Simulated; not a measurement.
**CH₄BFN₂: a spread of methods and bases**

Aim: run CH₄BFN₂ under a spread of inputs, and see what each costs and gives.

Program: an electronic-structure code, Gaussian basis. Level of theory: the settings change from run to run. These are calculated values, not measurements.

### Step 1. The molecule

The geometry comes from an earlier relaxation with PBE0-D4 in a triple-zeta def2 set; it is a stationary point, not always the lowest conformer.

SMILES `FB1NCN1`, 9 atoms, charge 0, spin multiplicity 1.

Atoms are counted from 1 here; the program's logs count them from 0.

Bond lengths: F1–B2 1.323 Å, B2–N3 1.428 Å, B2–N5 1.428 Å, N3–C4 1.464 Å, N3–H6 1.004 Å, C4–N5 1.464 Å, C4–H7 1.095 Å, C4–H8 1.095 Å, N5–H9 1.004 Å. Angles: F1–B2–N3 132.9°, F1–B2–N5 132.9°, N3–B2–N5 94.2°, B2–N3–C4 87.3°, B2–N3–H6 134.0°, C4–N3–H6 123.3°, N3–C4–N5 91.2°, N3–C4–H7 114.1°, N3–C4–H8 113.3°, N5–C4–H7 113.3°, N5–C4–H8 114.1°, H7–C4–H8 110.0°, B2–N5–C4 87.3°, B2–N5–H9 134.0°, C4–N5–H9 123.3°.

### Step 2. B97M-V/cc-pVTZ

This run has relativity set to scalar, high accuracy.

File in.yaml:

```yaml
crystal:
  periodic: [false, false, false]
  atoms:
    - {symbol: F, position_ang: [1.881317, -0.113579, 1.550991]}
    - {symbol: B, position_ang: [0.864307, -0.054654, 0.707109]}
    - {symbol: N, position_ang: [0.760438, 0.328193, -0.664941]}
    - {symbol: C, position_ang: [-0.670630, 0.034264, -0.566521]}
    - {symbol: N, position_ang: [-0.526652, -0.350873, 0.838812]}
    - {symbol: H, position_ang: [1.306548, 0.137726, -1.485551]}
    - {symbol: H, position_ang: [-1.002867, -0.788501, -1.208862]}
    - {symbol: H, position_ang: [-1.304882, 0.912992, -0.726160]}
    - {symbol: H, position_ang: [-1.219078, -0.151966, 1.538023]}
basis:
  gaussian: {orbitals: cc-pVTZ}
hamiltonian: {xc: {name: B97M-V}, pseudopotentials: {relativity: scalar}}
accuracy: high
```

On the command line:

```console
$ dft run in.yaml --threads 2 --pin off --events-out ev --progress --plain --max-ram 4352MiB
```

Output:

```text
Functional definition: B97M-V
  name "B97M-V"
  cite "Mardirossian & Head-Gordon, J. Chem. Phys. 142, 074111 (2015) doi:10.1063/1.4907719"
  cite "Becke, J. Chem. Phys. 107, 8554 (1997) doi:10.1063/1.475007"
  cite "Vydrov & Van Voorhis, J. Chem. Phys. 133, 244103 (2010) doi:10.1063/1.3521275"
  # Of w^i u^j: cxij and so on, Table III.
  parameter cx00 = 1.000
  parameter cx01 = 1.308
  parameter cx02 = 1.901
  parameter cx10 = 0.416
  parameter cx11 = 3.070
  parameter css00 = 1.000
  parameter css02 = -1.855
  parameter css10 = -5.668
  parameter css32 = -20.497
  parameter css42 = -20.364
  parameter cos00 = 1.000
  parameter cos01 = 1.573
  parameter cos03 = -6.298
  parameter cos10 = 2.535
  parameter cos32 = -6.427
  parameter b = 6.0
  parameter c = 0.01
  gx(w, u) = cx00 + cx01*u + cx02*u^2 + (cx10 + cx11*u)*w
  gss(w, u) = css00 + css02*u^2 + css10*w + (css32*w^3 + css42*w^4)*u^2
  gos(w, u) = cos00 + cos01*u + cos03*u^3 + cos10*w + cos32*w^3*u^2
  exchange = spin_sum(e_x_unif_s*gx(b97_w, b97_u_x))
  correlation = spin_sum(e_c_pw_mod_same_spin*gss(b97_w, b97_u_same))
      + integral(e_c_pw_mod_opposite_spin*gos(b97_w_opposite, b97_u_opposite)) + vv10(b, c)
3654 factors; integrals over basis functions are off by at most 3.0e-9 eV
mean field evaluation 1: about -7473.7832 eV, gradient 7.2e1 eV
mean field evaluation 2: about -7459.7836 eV, gradient 1.0e2 eV
mean field evaluation 4: about -7483.5971 eV, gradient 7.6e0 eV
mean field evaluation 8: about -7483.6740 eV, gradient 1.6e-1 eV
mean field evaluation 16: about -7483.6740 eV, gradient 3.4e-5 eV
mean field -7483.67404008 eV, -275.0199483565 hartree, gradient 2.8e-8 eV, S^2 0.000000; 0 other end points of the search recorded, 0 dependent functions left out
reference -7483.67404612 eV, -275.0199485786 hartree; 19, 19 occupied and 187, 187 virtual orbitals, 3654 factors
Total energy: -7483.67404612 eV, -275.0199485786 hartree
Relativity: scalar
```

Wall time 61 s (2 threads of Arm Neoverse V1, shared host); peak memory 1.3 GiB.

### Step 3. CCSD(T)/STO-3G

Set apart from the defaults: charge -1, multiplicity 2, a grid of angular degree 11, high accuracy, the search for lower states set to light.

in.yaml, as its differences from that of step 2:

```diff
@@ -13,4 +13,8 @@
 basis:
-  gaussian: {orbitals: cc-pVTZ}
-hamiltonian: {xc: {name: B97M-V}, pseudopotentials: {relativity: scalar}}
+  gaussian: {orbitals: STO-3G, final_grid: {core_spheres: 5, valence_spheres: 4, degree: 11}}
+total_charge: -1
+magnetization: {spin_polarized: true, initial_magnetization: 1}
+hamiltonian: {xc: {name: HF}}
+correlation: {method: ccsd_t}
 accuracy: high
+scf: {lower_state_search: light}
```

Same command.

Output:

```text
Functional definition: HF
  name "HF"
  cite "Fock, Z. Phys. 61, 126 (1930) doi:10.1007/BF01340294"
  parent pbe
  exchange = exact_x
  correlation = 0
617 factors; integrals over basis functions are off by at most 3.9e-9 eV
mean field evaluation 1: about -7327.6284 eV, gradient 1.7e1 eV
mean field evaluation 2: about -7327.9121 eV, gradient 1.7e1 eV
mean field evaluation 4: about -7330.3308 eV, gradient 1.7e0 eV
mean field evaluation 8: about -7330.3767 eV, gradient 3.2e-2 eV
mean field evaluation 16: about -7329.8411 eV, gradient 5.1e0 eV
mean field -7330.37673900 eV, -269.3863764503 hartree, gradient 1.9e-8 eV, S^2 0.758062; 0 other end points of the search recorded, 0 dependent functions left out
5 core orbitals not correlated: weight in the atoms' cores, before any rotation towards them, 1.000 or more for the frozen orbitals, at most 0.000 for the correlated occupied ones
reference -7330.37673900 eV, -269.3863764503 hartree; 15, 14 occupied and 9, 10 virtual orbitals, 617 factors
second order -4.57619926 eV of doubles, -0.00000000 eV of singles
cycle   1  -5.43344564 eV  change   -8.6e-1 eV  update   7.4e-2
cycle   2  -5.83410026 eV  change   -4.0e-1 eV  update   2.7e-2
cycle   3  -5.88139920 eV  change   -4.7e-2 eV  update   8.6e-3
cycle   4  -5.88421296 eV  change   -2.8e-3 eV  update   4.0e-3
cycle   5  -5.88436310 eV  change   -1.5e-4 eV  update   2.0e-3
cycle   6  -5.88466446 eV  change   -3.0e-4 eV  update   1.1e-3
cycle   7  -5.88466540 eV  change   -9.5e-7 eV  update   6.4e-4
cycle   8  -5.88474318 eV  change   -7.8e-5 eV  update   2.9e-4
cycle   9  -5.88485792 eV  change   -1.1e-4 eV  update   1.4e-4
cycle  10  -5.88483545 eV  change    2.2e-5 eV  update   5.9e-5
cycle  11  -5.88482172 eV  change    1.4e-5 eV  update   2.7e-5
cycle  12  -5.88480837 eV  change    1.3e-5 eV  update   1.3e-5
cycle  13  -5.88481170 eV  change   -3.3e-6 eV  update   4.8e-6
cycle  14  -5.88481414 eV  change   -2.4e-6 eV  update   2.0e-6
cycle  15  -5.88481513 eV  change   -9.8e-7 eV  update   8.2e-7
cycle  16  -5.88481528 eV  change   -1.5e-7 eV  update   3.4e-7
cycle  17  -5.88481520 eV  change    8.0e-8 eV  update   1.7e-7
cycle  18  -5.88481520 eV  change    4.1e-9 eV  update   1.1e-7
cycle  19  -5.88481521 eV  change   -1.6e-8 eV  update   7.0e-8
cycle  20  -5.88481523 eV  change   -1.8e-8 eV  update   4.1e-8
cycle  21  -5.88481524 eV  change   -1.3e-8 eV  update   2.7e-8
cycle  22  -5.88481491 eV  change    3.4e-7 eV  update   8.3e-8
cycle  23  -5.88481484 eV  change    6.2e-8 eV  update   2.6e-8
cycle  24  -5.88481483 eV  change    1.6e-8 eV  update   9.0e-9
cycle  25  -5.88481483 eV  change    1.0e-9 eV  update   3.9e-9
cycle  26  -5.88481483 eV  change  -9.8e-11 eV  update   1.8e-9
perturbative correction -0.10104879 eV, -0.0037134745 hartree
Total energy: -7336.36260261 eV, -269.6063528808 hartree
```

It took 0.9 s on 2 threads of Arm Neoverse V1, shared host.

⟨S²⟩ 0.758, T1 0.010.

### Step 4. BCCD(T)/STO-3G

in.yaml, as its differences from that of step 3:

```diff
@@ -13,8 +13,4 @@
 basis:
-  gaussian: {orbitals: STO-3G, final_grid: {core_spheres: 5, valence_spheres: 4, degree: 11}}
-total_charge: -1
-magnetization: {spin_polarized: true, initial_magnetization: 1}
+  gaussian: {orbitals: STO-3G}
 hamiltonian: {xc: {name: HF}}
-correlation: {method: ccsd_t}
-accuracy: high
-scf: {lower_state_search: light}
+correlation: {method: bccd_t}
```

The command is unchanged.

Output:

```text
Functional definition: HF
  name "HF"
  cite "Fock, Z. Phys. 61, 126 (1930) doi:10.1007/BF01340294"
  parent pbe
  exchange = exact_x
  correlation = 0
409 factors; integrals over basis functions are off by at most 6.3e-5 eV
mean field evaluation 1: about -7336.9859 eV, gradient 2.6e1 eV
mean field evaluation 2: about -7337.1961 eV, gradient 2.6e1 eV
mean field evaluation 4: about -7339.4860 eV, gradient 1.4e0 eV
mean field evaluation 8: about -7339.4939 eV, gradient 3.8e-2 eV
mean field evaluation 16: about -7339.2732 eV, gradient 1.9e-1 eV
mean field -7339.49387321 eV, -269.7214249527 hartree, gradient 1.1e-6 eV, S^2 0.000000; 0 other end points of the search recorded, 0 dependent functions left out
5 core orbitals not correlated: weight in the atoms' cores, before any rotation towards them, 1.000 or more for the frozen orbitals, at most 0.000 for the correlated occupied ones
reference -7339.49387321 eV, -269.7214249527 hartree; 14, 14 occupied and 10, 10 virtual orbitals, 409 factors
second order -5.47535336 eV of doubles, -0.00000000 eV of singles
cycle   1  -6.21499361 eV  change   -7.4e-1 eV  update   9.5e-2
cycle   2  -6.58212610 eV  change   -3.7e-1 eV  update   2.9e-2
cycle   3  -6.66653502 eV  change   -8.4e-2 eV  update   1.4e-2
cycle   4  -6.66893319 eV  change   -2.4e-3 eV  update   3.7e-3
cycle   5  -6.66559887 eV  change    3.3e-3 eV  update   1.2e-3
cycle   6  -6.66504841 eV  change    5.5e-4 eV  update   4.2e-4
cycle   7  -6.66481995 eV  change    2.3e-4 eV  update   1.1e-4
cycle   8  -6.66481698 eV  change    3.0e-6 eV  update   4.6e-5
cycle   9  -6.66485961 eV  change   -4.3e-5 eV  update   1.3e-5
cycle  10  -6.66486282 eV  change   -3.2e-6 eV  update   3.5e-6
perturbative correction -0.24309803 eV, -0.0089336879 hartree
Total energy: -7346.40183406 eV, -269.9752878315 hartree
```

Run time: 0.3 s. Hardware: 2 threads of Arm Neoverse V1, shared host.

### Step 5. PBE0/ANO-RCC-VTZP

This run has coordinates scaled by 0.92, a grid of angular degree 11, D3(BJ) with three-body dispersion.

File in.yaml:

```yaml
crystal:
  periodic: [false, false, false]
  atoms:
    - {symbol: F, position_ang: [1.730812, -0.104492, 1.426911]}
    - {symbol: B, position_ang: [0.795162, -0.050282, 0.650540]}
    - {symbol: N, position_ang: [0.699603, 0.301938, -0.611745]}
    - {symbol: C, position_ang: [-0.616980, 0.031523, -0.521199]}
    - {symbol: N, position_ang: [-0.484520, -0.322803, 0.771707]}
    - {symbol: H, position_ang: [1.202024, 0.126708, -1.366707]}
    - {symbol: H, position_ang: [-0.922638, -0.725421, -1.112153]}
    - {symbol: H, position_ang: [-1.200492, 0.839952, -0.668067]}
    - {symbol: H, position_ang: [-1.121552, -0.139809, 1.414981]}
basis:
  gaussian: {orbitals: ANO-RCC-VTZP, final_grid: {core_spheres: 5, valence_spheres: 4, degree: 11}}
hamiltonian: {xc: {name: PBE0}, dispersion: d3bjatm}
output: {forces: true}
```

The command is unchanged.

Output:

```text
Functional definition: PBE0
  name "PBE0"
  cite "Adamo & Barone, J. Chem. Phys. 110, 6158 (1999) doi:10.1063/1.478522"
  cite "Perdew, Burke & Ernzerhof, Phys. Rev. Lett. 77, 3865 (1996) doi:10.1103/PhysRevLett.77.3865"
  parent pbe
  parameter a = 0.25
  parameter kappa = 0.804
  parameter beta = 0.06672455060314922
  exchange = (1 - a)*pbe_x(kappa = kappa, mu = beta*pi^2/3) + a*exact_x
  correlation = pbe_c(beta = beta)
1406 factors; their error is unknown
mean field evaluation 1: about -7464.5640 eV, gradient 7.7e1 eV
mean field evaluation 2: about -7456.8998 eV, gradient 9.7e1 eV
mean field evaluation 4: about -7475.3173 eV, gradient 5.5e0 eV
mean field evaluation 8: about -7475.3522 eV, gradient 1.0e-1 eV
mean field evaluation 16: about -7475.3567 eV, gradient 1.3e-4 eV
mean field -7475.35670163 eV, -274.7142918062 hartree, gradient 3.4e-5 eV, S^2 0.000000; 0 other end points of the search recorded, 0 dependent functions left out
the calculation of the forces begins
reference -7475.35673994 eV, -274.7142932141 hartree; 19, 19 occupied and 187, 187 virtual orbitals, 1406 factors
Total energy: -7475.48632370 eV, -274.7190553292 hartree
Relativity: scalar
Atom 0 at     1.730812    -0.104492     1.426911 Å, force     5.575809    -0.323065     4.626571 eV/Å
Atom 1 at     0.795162    -0.050282     0.650540 Å, force     1.073374    -0.062002     0.890450 eV/Å
Atom 2 at     0.699603     0.301938    -0.611745 Å, force     2.499465     3.053206    -2.799180 eV/Å
Atom 3 at    -0.616980     0.031523    -0.521199 Å, force    -2.372868     0.137526    -1.969148 eV/Å
Atom 4 at    -0.484520    -0.322803     0.771707 Å, force    -2.499778    -3.053151     2.799233 eV/Å
Atom 5 at     1.202024     0.126708    -1.366707 Å, force     2.687751    -0.553989    -4.105760 eV/Å
Atom 6 at    -0.922638    -0.725421    -1.112153 Å, force    -1.147839    -2.785602    -2.342388 eV/Å
Atom 7 at    -1.200492     0.839952    -0.668067 Å, force    -2.316042     2.986211    -0.531742 eV/Å
Atom 8 at    -1.121552    -0.139809     1.414981 Å, force    -3.499872     0.600866     3.431965 eV/Å
Dipole moment:    -0.294135     0.017019    -0.244050 e Å
```

Run time: 9 s. Hardware: 2 threads of Arm Neoverse V1, shared host; peak memory 0.65 GiB.

Largest force 7.253 eV/Å, dipole 1.84 D.

[end of part 1 of 2]
